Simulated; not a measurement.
## Molecular dynamics of BH5NCl

Input:

```yaml
accuracy: low
crystal:
  lattice:
    - [-6.770434, 0.0, 0.0]
    - [0.0, -5.982735, 0.0]
    - [0.0, 0.0, 8.37492]
  atoms:
    - { symbol: B, position: [0.0, 0.1445, 0.0252] }
    - { symbol: B, position: [0.0, 0.8555, 0.5252] }
    - { symbol: H, position: [0.857, 0.173, 0.092] }
    - { symbol: H, position: [0.143, 0.827, 0.592] }
    - { symbol: H, position: [0.143, 0.173, 0.092] }
    - { symbol: H, position: [0.857, 0.827, 0.592] }
    - { symbol: H, position: [0.0, 0.8, 0.037] }
    - { symbol: H, position: [0.0, 0.2, 0.537] }
    - { symbol: H, position: [0.103, 0.871, 0.895] }
    - { symbol: H, position: [0.897, 0.129, 0.395] }
    - { symbol: H, position: [0.897, 0.871, 0.895] }
    - { symbol: H, position: [0.103, 0.129, 0.395] }
    - { symbol: "N", position: [0.0, 0.8972, 0.9535] }
    - { symbol: "N", position: [0.0, 0.1028, 0.4535] }
    - { symbol: Cl, position: [0.0, 0.34567, 0.84504] }
    - { symbol: Cl, position: [0.0, 0.65433, 0.34504] }
    - { symbol: B, position: [0.5, 0.6445, 0.0252] }
    - { symbol: B, position: [0.5, 0.3555, 0.5252] }
    - { symbol: H, position: [0.357, 0.673, 0.092] }
    - { symbol: H, position: [0.643, 0.327, 0.592] }
    - { symbol: H, position: [0.643, 0.673, 0.092] }
    - { symbol: H, position: [0.357, 0.327, 0.592] }
    - { symbol: H, position: [0.5, 0.3, 0.037] }
    - { symbol: H, position: [0.5, 0.7, 0.537] }
    - { symbol: H, position: [0.603, 0.371, 0.895] }
    - { symbol: H, position: [0.397, 0.629, 0.395] }
    - { symbol: H, position: [0.397, 0.371, 0.895] }
    - { symbol: H, position: [0.603, 0.629, 0.395] }
    - { symbol: "N", position: [0.5, 0.3972, 0.9535] }
    - { symbol: "N", position: [0.5, 0.6028, 0.4535] }
    - { symbol: Cl, position: [0.5, 0.84567, 0.84504] }
    - { symbol: Cl, position: [0.5, 0.15433, 0.34504] }
basis:
  ecutwfc: 420.0
kpoints:
  mp_grid: { grid: [2, 2, 2] }
hamiltonian:
  xc: pbe
  dispersion: d3bj
scf:
  occupations: { method: fermi_dirac, width: 0.05 }
  lower_state_search: "off"
md:
  timestep: 0.5
  n_steps: 100
  ensemble: nvt_nose_hoover
  temperature: 500.0
  initial_velocities: maxwell_boltzmann
  seed: 61907
  nose_hoover: { tau: 50.0, chain_length: 3 }
```

Launched with:

```bash
$ dft run input.yaml --threads 1 --pin off --max-ram 3072MiB --backend cpu --events-out ev --progress --plain --runs-dir out
```

It starts from an unrelaxed structure (largest force component 9.03 eV/Å).

Output, in part (step lines):

```
md step     0: t =     0.00 fs  T =   500.0 K  F+E_penalty+E_count = -6804.21454472 eV  E_kin = 2.003530 eV  conserved = -6802.21101474 eV  (7 SCF iters)
[... lines left out ...]
```

The steps, from the saved trajectory:

```csv
time (fs),T (K),potential energy less start (eV),conserved less start (meV/atom)
0.0,500,0.000,0.00
1.5,2140,-6.833,-7.97
3.0,1774,-5.303,-4.53
4.5,574,-0.495,-3.02
6.0,277,0.686,-2.85
7.5,1078,-2.572,-3.64
9.0,1975,-6.345,-6.69
10.5,883,-1.985,-3.82
12.0,1182,-3.282,-5.29
13.5,1915,-6.398,-6.24
15.0,887,-2.333,-3.52
16.5,411,-0.477,-3.33
18.0,839,-2.260,-3.75
19.5,1611,-5.522,-5.45
21.0,1259,-4.299,-6.28
22.5,572,-1.496,-2.40
24.0,1794,-6.673,-7.60
25.5,1198,-4.349,-4.59
27.0,323,-0.876,-3.45
28.5,471,-1.510,-3.80
30.0,1276,-4.840,-5.12
31.5,1489,-5.844,-6.41
33.0,679,-2.610,-4.00
34.5,1124,-4.512,-6.03
36.0,1314,-5.362,-5.62
37.5,636,-2.672,-4.06
39.0,481,-2.090,-4.17
40.5,839,-3.584,-4.73
42.0,1185,-5.071,-5.64
43.5,1051,-4.604,-5.34
45.0,1001,-4.481,-5.41
46.5,1157,-5.208,-6.03
48.0,766,-3.680,-4.71
49.5,447,-2.433,-4.27
```

All steps were run. The conserved energy wandered by up to 8.0 meV per atom (net -4.4 meV per atom), which is poor conservation. The mean temperature of the second half is 82 % above the set value. A run of 0.05 ps of so small a system gives no equilibrium averages. Limits of this set-up: coarse k mesh, low accuracy level.

Mean squared displacements from the first frame to the last, about the centre of mass: B 0.03 Å², H 0.14 Å², N 0.05 Å², Cl 0.02 Å².

Last frame:

```xyz
32
Lattice="-6.7704 0.0000 0.0000 0.0000 -5.9827 0.0000 0.0000 0.0000 8.3749" Properties=species:S:1:pos:R:3
B -0.082 -0.701 0.173
B 0.216 -5.143 4.261
H -5.662 -0.884 0.676
H -0.790 -4.985 4.977
H -1.058 -0.953 0.942
H -5.443 -4.929 4.847
H -0.133 -4.480 0.413
H 0.158 -1.306 4.604
H -1.373 -5.191 7.493
H -5.443 -0.914 3.262
H -6.299 -4.989 7.230
H -0.708 -0.921 3.126
N -0.252 -5.223 8.082
N 0.228 -0.652 3.857
Cl -0.114 -1.874 7.019
Cl 0.060 -3.985 2.864
B -3.427 -4.008 0.152
B -3.419 -2.178 4.432
H -2.394 -4.317 0.845
H -4.545 -2.192 5.147
H -4.544 -4.402 0.595
H -2.374 -2.087 5.109
H -3.324 -1.836 0.684
H -3.413 -4.316 4.545
H -4.419 -2.087 7.625
H -2.355 -3.828 3.122
H -2.327 -2.268 7.508
H -4.332 -3.912 3.019
N -3.402 -2.494 8.165
N -3.372 -3.624 3.815
Cl -3.348 -5.140 6.971
Cl -3.380 -0.908 3.002
```

Run time: 17 min on 1 thread of Intel(R) Xeon(R) Processor @ 2.50GHz (Skylake/Cascade Lake) (shared host), peak memory 0.7 GiB.
